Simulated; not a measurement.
# CrCo3 (Pm-3m): notebook, part 2 of 2

Earlier steps stand in the parts before.

### Step 4. Relaxation of cell and atoms, PBEsol+D3(BJ)-ATM, collinear spin, ferromagnetic start

input.yaml reads:

```yaml
crystal:
  lattice:
    - [3.53997204, 0.0, 0.0]
    - [0.0, 3.53997204, 0.0]
    - [0.0, 0.0, 3.53997204]
  atoms:
    - { symbol: Co, position: [0.0, 0.5, 0.5], spin: 2.0 }
    - { symbol: Co, position: [0.5, 0.0, 0.5], spin: 2.0 }
    - { symbol: Co, position: [0.5, 0.5, 0.0], spin: 2.0 }
    - { symbol: Cr, position: [0.0, 0.0, 0.0], spin: 3.0 }
hamiltonian:
  xc: pbesol
  pseudopotentials: { kind: paw }
  dispersion: d3bjatm
magnetization:
  spin_polarized: true
kpoints:
  mp_grid: { grid: [8, 8, 8] }
scf:
  occupations: { method: fermi_dirac, width: 0.05 }
output:
  forces: true
  stress: true
  eigenvalues: true
relax:
  f_tol: 0.01
  max_steps: 40
  cell: { stress_tol: 0.05 }
```

Potentials or basis: built-in PAW.

On the command line:

```sh
$ dft run input.yaml --threads 2 --pin off --max-ram 5632MiB --backend cpu --events-out ev --progress --plain --runs-dir out
```

The log of the run:

```text
Warning: RAYON_NUM_THREADS=2 ignored (pool sized by the plan → 2); use --threads N
Engine: dft, aarch64-unknown-linux-gnu
Pseudopotentials: kind: paw
Pseudopotential: Co, paw, valence charge 17, recommended cutoff 420 eV (normal), Co.paw
Pseudopotential: Cr, paw, valence charge 14, recommended cutoff 420 eV (normal), Cr.paw
Functional definition: PBEsol
  exchange = pbesol_x
  correlation = pbesol_c
[... 214 lines left out ...]
  k-point 2 ↑: bands = ["-74.0300", "-73.9698", "-73.9595", "-50.2651", "-37.5425", "-37.5425", "-37.5262", "-37.4089", "-37.4089", "-37.4028", "-37.3003", "-37.2728", "-37.2728", "-21.7583", "-21.7425", "-21.7425", "12.6202", "15.8294", "16.1710", "16.3256", "16.7913", "16.8632", "16.8632", "18.5937", "19.2550", "19.2550", "20.0298", "20.0298", "20.0880", "20.5490", "20.7661", "21.1753", "21.4382", "21.8175", "21.8175", "22.1556", "22.4170", "22.9718", "26.6917", "26.6917", "32.6627", "32.7832", "34.3145", "34.3145", "34.7298"]
  k-point 34 ↓: bands = ["-73.6319", "-73.6319", "-73.6319", "-51.1230", "-37.2751", "-37.2279", "-37.2279", "-37.2279", "-36.9592", "-36.9592", "-36.9592", "-36.8832", "-36.8832", "-22.6027", "-22.6027", "-22.6027", "15.6847", "15.6847", "15.6847", "16.2357", "18.9459", "18.9459", "18.9459", "19.1204", "19.1204", "19.1226", "19.1226", "19.1226", "20.6484", "20.9846", "20.9846", "20.9846", "21.5060", "21.5060", "21.5060", "22.1501", "22.1501", "22.1575", "22.1575", "22.1575", "29.0843", "29.0843", "29.0843", "30.0451", "42.2277"]
--- Relaxed structure (6 steps of the walk, 6 accepted, 2 SCFs on fresh bases) ---
  F+E_penalty+E_count = -18629.65854328 eV   max|allowed force component| = 8.677e-29 eV/Å   (the final SCF, on the basis selected at the relaxed cell)
  cell:  # Å, volume = 39.9990 Å³
    - [3.419923220927185, -5.115751414778595e-34, -1.1565610551450431e-33]
    - [-6.399704711036752e-34, 3.419923220927185, 0.0]
    - [-1.1565610551450431e-33, 0.0, 3.419923220927185]
  atoms:
    - { symbol: Co, position: [-9.634259549568778e-36, 0.49999999999999994, 0.49999999999999994] }
    - { symbol: Co, position: [0.49999999999999994, 1.4168028760474206e-37, 0.49999999999999994] }
    - { symbol: Co, position: [0.49999999999999994, 0.49999999999999994, -1.133442299961291e-36] }
    - { symbol: Cr, position: [8.500817249730937e-36, 3.542007187369725e-36, 1.1334422999543487e-36] }
```

It took 53 s on 2 threads of Arm Neoverse V1, shared host; peak memory 0.43 GiB.

Results:

```
Free energy                            : -18629.6585 eV
Relaxed volume                         : 10.00 Å³/atom
Relaxed cell                           : a = 3.420 Å, b = 3.420 Å, c = 3.420 Å, α = 90.00°, β = 90.00°, γ = 90.00°
Space group after relaxing (to 0.05 Å) : Pm-3m (No. 221)
Energy gained by relaxing              : 66.3 meV/atom
Ionic steps                            : 8
Pressure after relaxing                : 0.0 GPa
Band gap on the k mesh                 : none (metal or under the smearing width)
Net moment                             : 0.01 μB per cell
Absolute moment                        : 1.79 μB per cell
Site moments                           : Co +0.30; Cr -0.79 μB
```

Step by step:
| step | energy change (eV) | largest force (eV/Å) | volume (Å³) |
| --- | --- | --- | --- |
| 1 | 0.0000 | 0.0000 | 44.36 |
| 2 | -0.1954 | 0.0000 | 42.18 |
| 3 | -0.2681 | 0.0000 | 39.95 |
| 4 | -0.2681 | 0.0000 | 40.04 |
| 5 | -0.2681 | 0.0000 | 40.01 |
| 6 | -0.2651 | 0.0000 | 40.01 |
| 7 | -0.2652 | 0.0000 | 40.00 |
| 8 | -0.2652 | 0.0000 | 40.00 |

Final structure:
```xyz
4
Lattice="3.4199 0.0000 0.0000 0.0000 3.4199 0.0000 0.0000 0.0000 3.4199" Properties=species:S:1:pos:R:3 pbc="T T T"
Co    0.0000    1.7100    1.7100
Co    1.7100    0.0000    1.7100
Co    1.7100    1.7100    0.0000
Cr    0.0000    0.0000    0.0000
```

Caveat: the plane-wave basis is chosen anew once the cell has moved, so the energies of steps on either side of that aren't comparable; pairwise dispersion overbinds metals, which lowers pressure and volume; the PAW data sets come from PBE, with cores solved anew for the run's functional, which leaves a small shift of forces and pressure; the starting moments weren't kept.

### Step 5. Relaxation of cell and atoms, PBEsol+D4, collinear spin, ferromagnetic start

input.yaml, as its differences from that of step 4:

```diff
@@ -13,3 +13,3 @@
   pseudopotentials: { kind: paw }
-  dispersion: d3bjatm
+  dispersion: d4
 magnetization:
@@ -24,2 +24,6 @@
   eigenvalues: true
+  write_density: true
+  write_potential: true
+  elf: true
+  volumetric_format: npy
 relax:
```

On the command line:

```sh
$ dft run input.yaml --threads 2 --pin off --max-ram 5632MiB --backend cpu --events-out ev --progress --plain --runs-dir out
```

It took 49 s on 2 threads of Arm Neoverse V1, shared host; peak memory 0.43 GiB.

It converged, with:

| Quantity | Value |
| --- | --- |
| Free energy | -18629.2402 eV |
| Relaxed volume | 10.04 Å³/atom |
| Relaxed cell | a = 3.425 Å, b = 3.425 Å, c = 3.425 Å, α = 90.00°, β = 90.00°, γ = 90.00° |
| Space group after relaxing (to 0.05 Å) | Pm-3m (No. 221) |
| Energy gained by relaxing | 59.1 meV/atom |
| Ionic steps | 7 |
| Pressure after relaxing | 0.0 GPa |
| Band gap on the k mesh | none (metal or under the smearing width) |
| Net moment | 0.05 μB per cell |
| Absolute moment | 1.92 μB per cell |
| Site moments | Co +0.33; Cr -0.83 μB |

The path:
```
step  energy change (eV)  largest force (eV/Å)  volume (Å³)
   1              0.0000                0.0000        44.36
   2             -0.1746                0.0000        42.30
   3             -0.2392                0.0000        40.19
   4             -0.2363                0.0000        40.19
   5             -0.2363                0.0000        40.17
   6             -0.2363                0.0000        40.17
   7             -0.2363                0.0000        40.17
```

Final structure:
```yaml
crystal:
  lattice:
    - [3.42491, 0.00000, 0.00000]
    - [0.00000, 3.42491, 0.00000]
    - [0.00000, 0.00000, 3.42491]
  atoms:
    - { symbol: Co, position: [0.00000, 0.50000, 0.50000] }
    - { symbol: Co, position: [0.50000, 0.00000, 0.50000] }
    - { symbol: Co, position: [0.50000, 0.50000, 0.00000] }
    - { symbol: Cr, position: [0.00000, 0.00000, 0.00000] }
```

Levels at points of the mesh, in eV from the Fermi level:
Spin up:
```csv
k point,band 30,band 31,band 32,band 33,band 34,band 35,band 36,band 37
"(0.00, 0.00, 0.00)",0.36,0.36,0.36,1.39,1.39,1.93,1.93,1.93
"(0.00, 0.00, -0.50)",-1.19,-1.02,-0.36,-0.08,-0.08,0.36,0.70,0.82
"(0.00, -0.50, -0.50)",-1.43,-1.43,-0.97,-0.89,0.32,0.32,0.45,1.98
"(-0.50, -0.50, -0.50)",0.01,0.01,0.01,0.10,0.10,0.10,1.23,1.23
```
Spin down:
```
              k point  band 29  band 30  band 31  band 32  band 33  band 34  band 35  band 36
   (0.00, 0.00, 0.00)     0.40     0.73     0.73     0.73     1.05     1.05     1.57     1.57
  (0.00, 0.00, -0.50)    -0.85    -0.85    -0.72    -0.39    -0.39    -0.03    -0.01     0.49
 (0.00, -0.50, -0.50)    -1.21    -1.11    -1.11    -0.62    -0.54    -0.45    -0.01    -0.01
(-0.50, -0.50, -0.50)    -0.41    -0.08    -0.08    -0.08     0.46     0.46     0.46     1.08
```

Caveat: the plane-wave basis is chosen anew once the cell has moved, so the energies of steps on either side of that aren't comparable; pairwise dispersion overbinds metals, which lowers pressure and volume; the PAW data sets come from PBE, with cores solved anew for the run's functional, which leaves a small shift of forces and pressure; the starting moments weren't kept.

### Step 6. The runs side by side

```csv
level,gap on the mesh (eV),pressure (GPa),moment (μB),relaxed volume (Å³/atom)
PBEsol,none,0.0,0.47,10.24
PBEsol+D3(BJ),none,0.0,0.03,9.93
PBEsol+D3(BJ)-ATM,none,0.0,0.01,10.00
PBEsol+D4,none,0.0,0.05,10.04
```

Alike in all rows: task relaxation of cell and atoms; potentials or basis built-in PAW; spin collinear, ferromagnetic start; cell relaxed; k mesh 8 × 8 × 8; cutoff (eV) 420; smearing fermi-dirac 0.05 eV.

Caveats: the plane-wave basis is chosen anew once the cell has moved, so the energies of steps on either side of that aren't comparable; the PAW data sets come from PBE, with cores solved anew for the run's functional, which leaves a small shift of forces and pressure; the starting moments weren't kept; pairwise dispersion overbinds metals, which lowers pressure and volume (some runs).

Absolute energies hang on the potentials; compare differences alone.
